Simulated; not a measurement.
# LuSi2: response to strain, part 2 of 2

Aim: deform LuSi2 (equal xx and yy strain of -2 %) and compute stress, forces and field gradients with LAPW, PAW and all-electron datasets made for the crystal.

DFT PBEsol; a database cell (COD). «Crystal datasets» are all-electron PAW datasets made for this crystal. Earlier steps stand in the parts before.

## (5) Datasets made for this crystal

Contents of input.yaml:

```yaml
crystal:
  lattice:
    - [3.6750020097, 0.0, 0.0]
    - [-1.8375010048, 3.1826450993, 0.0]
    - [0.0, 0.0, 4.05]
  atoms:
    - { symbol: Lu, position: [0.0, 0.0, 0.0] }
    - { symbol: Si, position: [0.3333333333, 0.6666666667, 0.5] }
    - { symbol: Si, position: [0.6666666667, 0.3333333333, 0.5] }
kpoints:
  mp_grid: { grid: [13, 13, 10] }
scf:
  occupations: { method: fermi_dirac, width: 0.05 }
hamiltonian:
  xc: pbesol
  pseudopotentials: { kind: all_electron, datasets: crystal }
output:
  forces: true
  stress: true
  eigenvalues: true
  efg: { contact_densities: true }
```

Run with:

```bash
$ dft run input.yaml --threads 1 --pin off --max-ram 4096MiB --backend cpu --events-out ev --progress --plain --runs-dir out
```

The program printed:

```text
hamiltonian.pseudopotentials.datasets: crystal makes datasets for this crystal and solves the spheres of its atoms anew in each pass: cutoff 340.0 eV, the density's 1360.0 eV; for an error of 0.50 meV an atom under PBE, 1.5 meV for the cell; an energy difference from a run of another recipe may be off by several times the error for the cell, under r2SCAN by more, where some 0.1 meV an atom stays at smaller errors; Si in spheres of 1.058 Å, 4 of its electrons in bands; Lu in spheres of 1.376 Å, 25 of its electrons in bands
Lu: output.efg is read without spin–orbit coupling, which moves field gradients at and beside such atoms by some per cent and up to a factor of two; PAW files take it under magnetization.noncollinear and magnetization.spin_orbit
Engine: dft
Pseudopotentials: kind: all_electron
Pseudopotential: Lu, paw, valence charge 25, recommended cutoff 340 eV (normal), Koelling and Harmon's equation, gaussian nucleus
Pseudopotential: Si, paw, valence charge 4, recommended cutoff 340 eV (normal), Koelling and Harmon's equation, gaussian nucleus
Functional definition: PBEsol
  exchange = pbesol_x
  correlation = pbesol_c
Crystal: 3 atoms, lattice volume = 47.370 Å³
Basis set: ecut = 340 eV, 697 PW (Γ), exchange–correlation on 48×48×50 points (8 copies of the dense FFT grid, shifted against one another)
Bands: 21, of which v1, the nominal top of the filled ones, is band 17 counted from 1 (16 counted from 0)
Symmetry: 24 space group operations
Space group: P6/mmm (ITA 191), of the structure as read, at distance tolerance 3.6e-5 Å
k-points: 126 of 1690
Non-local potential: Lu, projectors of the file, l = 0: 2, l = 1: 2, l = 2: 1, l = 3: 2
Non-local potential: Si, projectors of the file, l = 0: 1, l = 1: 1
PAW form: soft (Blöchl's): semilocal exchange-correlation on the pseudo side does not see the compensation charge
PAW one-centre angular grid: Lu, 590 points (default); XC on its mesh's 1827 points in the sphere
PAW one-centre angular grid: Si, 110 points (default); XC on its mesh's 1913 points in the sphere
Initial density: superposition of atomic densities (neutral atoms: chi_scale 0, normalization atom)
Initial wavefunctions: pseudopotential atomic-orbital guess
Functional: x = pbesol(κ = 0.804, μ = 0.12345679012345678), c = pbesol(β = 0.046)
iter 1 solved again at ethr=4.71e-3 eV; its pass at ethr=1.00e-1 eV (dr2=1.55e0 eV) is discarded
SCF iter   1: F=—  HF=-411879.275030 eV  |F-HF|=—  |Δ(HF+E_count)|=         —  Δρ=4.66e-2  dr2=1.91e0  ethr=4.71e-3  ⟨swp⟩=3.7  Hψ=14447  notcnv=0
preconditioner: auto → Kerker (q_TF=auto, 2.569 Å⁻¹)  [metal: Δε(μ)=0.017 eV  Ē_g=11.457 eV  σ=0.050 eV  W_gap=0.09  n_scr=20 (ndim 8)  ℏωp=30.0 eV  f_vac=0.006  D(μ)=1.45/eV (n_scr^D=8)]
SCF iter   2: F=—  HF=-411878.888667 eV  |F-HF|=—  |Δ(HF+E_count)|=   3.86e-1  Δρ=2.59e-2  dr2=5.86e-1  ethr=4.71e-3  ⟨swp⟩=3.1  Hψ=5715  notcnv=0
SCF iter   3: F=—  HF=-411878.788777 eV  |F-HF|=—  |Δ(HF+E_count)|=   9.99e-2  Δρ=1.30e-2  dr2=1.31e-1  ethr=1.78e-3  ⟨swp⟩=3.8  Hψ=6623  notcnv=0  defer=11
iter 4 solved again at ethr=3.75e-5 eV; its pass at ethr=3.96e-4 eV (dr2=1.24e-2 eV) is discarded
SCF iter   4: F=—  HF=-411878.697869 eV  |F-HF|=—  |Δ(HF+E_count)|=   9.09e-2  Δρ=5.12e-3  dr2=1.19e-2  ethr=3.75e-5  ⟨swp⟩=2.5  Hψ=13692  notcnv=0  defer=27
SCF iter   5: F=—  HF=-411878.705086 eV  |F-HF|=—  |Δ(HF+E_count)|=   7.22e-3  Δρ=1.33e-3  dr2=9.64e-4  ethr=3.61e-5  ⟨swp⟩=3.3  Hψ=5699  notcnv=0  defer=11
SCF iter   6: F=—  HF=-411878.706168 eV  |F-HF|=—  |Δ(HF+E_count)|=   1.08e-3  Δρ=7.21e-4  dr2=2.41e-4  ethr=2.92e-6  ⟨swp⟩=3.3  Hψ=6804  notcnv=0  defer=5
SCF iter   7: F=—  HF=-411878.706066 eV  |F-HF|=—  |Δ(HF+E_count)|=   1.02e-4  Δρ=1.64e-4  dr2=6.93e-6  ethr=7.31e-7  ⟨swp⟩=3.1  Hψ=7755  notcnv=0  defer=2
SCF iter   8: F=—  HF=-411878.705974 eV  |F-HF|=—  |Δ(HF+E_count)|=   9.12e-5  Δρ=1.04e-4  dr2=4.85e-6  ethr=2.10e-8  ⟨swp⟩=3.6  Hψ=6947  notcnv=0  defer=1
SCF iter   9: F=—  HF=-411878.705975 eV  |F-HF|=—  |Δ(HF+E_count)|=   2.53e-7  Δρ=2.98e-5  dr2=7.45e-7  ethr=1.47e-8  ⟨swp⟩=2.0  Hψ=4778  notcnv=0  defer=4
SCF iter  10: F=-411878.705974 eV  HF=-411878.705974 eV  |F-HF|=7.97e-9  |Δ(HF+E_count)|=   2.57e-7  Δρ=4.00e-6  dr2=1.31e-8  ethr=2.26e-9  ⟨swp⟩=3.0  Hψ=6507  notcnv=0  defer=1
SCF 1 converged in 10 iterations: F = -411878.705975 eV  dr2 = 1.31e-8
  Residual-converged pass: ⟨swp⟩=3.9  Hψ=6546  notcnv=0  max |occ|·‖R‖ = 6.4e-6 eV (tolerance 6.5e-6 eV)  dr2=1.18e-8  dr2_onsite=5.16e-9  max |Δocc| = 1.9e-9
SCF converged after 10 iterations
Free energy (F): -411878.705975 eV
Harris-Foulkes:  -411878.705975 eV  (|F-HF|=7.97e-9)
Internal energy: -411878.691708 eV  (E = F + TS)
E sigma→0 (E₀):  -411878.698841 eV
Entropy (-TS):   -0.014267 eV (-4.756 meV/atom)
Past the cutoff: the bands carry plane waves up to 1.75 times it, of which those up to 1.5 times it add -0.000394 eV an atom, each by itself; the spheres take 0.000170 eV an atom off the energy for waves past 1.75 times it
By the cutoff:   a pressure is off by up to 0.006 GPa (1.2 times the spheres' own share and the shells' term, over an atom's volume, and 0.004 GPa: a bound that held against runs at twice the plane waves)
Past the cutoffs: a stress includes 0.0030 GPa for waves and charges beyond them, in addition to the slope of what the spheres take
In the spheres:  the bands' charges fall short by 1.5e-6 e at most (sound up to 1e-3)
Fermi energy:    17.341987 eV
--- Per-component energies (eV) ---
  The terms above E_closure are by the made datasets' own strengths, without shells solved beside the bands.
--- Forces (eV/Å), atoms counted from 1 ---
  atom   1  Lu    -0.00000000    -0.00000000     0.00000000
  atom   2  Si    -0.00000000     0.00000000     0.00000000
  atom   3  Si     0.00000000    -0.00000000     0.00000000
  max |Σ_I F_I| component: 9.25e-18 eV/Å
--- Stress (GPa, compression-positive) ---
       33.177676      -0.000000       0.000000
       -0.000000      33.177676       0.000000
        0.000000       0.000000      -2.524785
  P = ⅓ Tr σ = 21.2769 GPa (212.769 kbar)
--- PAW observables at the nuclei: V_zz in 10²¹ V/m², potentials from the cell's mean, atoms counted from 1 ---
  atom   1  Lu V_zz =    +0.483522   η = 0.0000   by run symmetry: allowed
            electrostatic potential = -13868.772413 V   contact ρ = 6952866.953143 e/Å³
  atom   2  Si V_zz =    +0.443437   η = 0.0000   by run symmetry: allowed
            electrostatic potential = -1366.461846 V   contact ρ = 12768.721508 e/Å³
  atom   3  Si V_zz =    +0.443437   η = 0.0000   by run symmetry: allowed
            electrostatic potential = -1366.461846 V   contact ρ = 12768.721508 e/Å³
--- Band table (eV; the first three rows and the last of 126) ---
  k-point 0: bands = ["-38.8851", "-9.6943", "-9.5208", "-9.5208", "3.3824", "12.1229", "12.1911", "12.2183", "12.2183", "12.2255", "12.2255", "12.3013", "13.7494", "13.8264", "13.8264", "14.6203", "18.4209", "18.5610", "18.5610"]
  k-point 1: bands = ["-38.8850", "-9.7049", "-9.5201", "-9.5201", "3.4685", "12.0674", "12.1924", "12.2158", "12.2158", "12.2219", "12.2219", "12.3013", "12.9174", "13.8956", "13.8956", "15.5041", "18.0787", "18.0787", "18.4894"]
  k-point 2: bands = ["-38.8846", "-9.7323", "-9.5183", "-9.5183", "3.7085", "11.5140", "12.1927", "12.1927", "12.1957", "12.2317", "12.2317", "12.3014", "12.3143", "14.0892", "14.0892", "16.6870", "17.3680", "17.3680", "18.6900"]
  k-point 125: bands = ["-38.8738", "-9.7257", "-9.6984", "-9.6623", "7.0346", "7.7578", "11.0550", "12.2322", "12.2392", "12.2433", "12.2519", "12.2618", "12.2624", "12.2807", "13.5694", "13.9185", "17.6498", "20.8417", "21.2627"]
```

It took 23 s on 1 thread of Intel Xeon Platinum 8488C (Sapphire Rapids), shared host; peak memory 0.82 GiB.

In short: pressure 21.28 GPa; no gap; Vzz Lu1 0.48 (η = 0.00), Si2 0.44 (η = 0.00) (10²¹ V/m²).

## (6) Stress and forces compared

Stress (GPa, compression positive):

```tsv
method	xx	yy	zz	yz	xz	xy
LAPW	33.18	33.18	-2.52	0.00	0.00	0.00
PAW	33.33	33.33	-2.52	0.00	0.00	0.00
crystal datasets	33.18	33.18	-2.52	0.00	0.00	0.00
```

```
          method  pressure (GPa)  Vzz Lu1 (10²¹ V/m²)  Vzz Si2 (10²¹ V/m²)  SCF cycles, all passes
            LAPW           21.28                    –                    –                      10
             PAW           21.38                 0.83                 0.61                       7
crystal datasets           21.28                 0.48                 0.44                      10
```

## (7) What came out

The summary covers parts 1 to 2.

| quantity | value |
| --- | --- |
| pressure | LAPW 21.28, PAW 21.38, crystal datasets 21.28 GPa |
| largest shear or deviatoric stress (LAPW) | 23.80 GPa |

What this shows: The largest part of the stress beyond the pressure is 23.80 GPa in size, in the zz component; the atoms are carried along and not relaxed. No run of the undeformed cell stands beside it, so the pressure holds what the given cell had before the change. PAW: stress within 0.15 GPa of LAPW. Crystal datasets: stress within 0.01 GPa of LAPW. Spin-orbit coupling is left out, though the cell holds Lu; in elements this heavy it can shift bands and gaps by tenths of an eV.
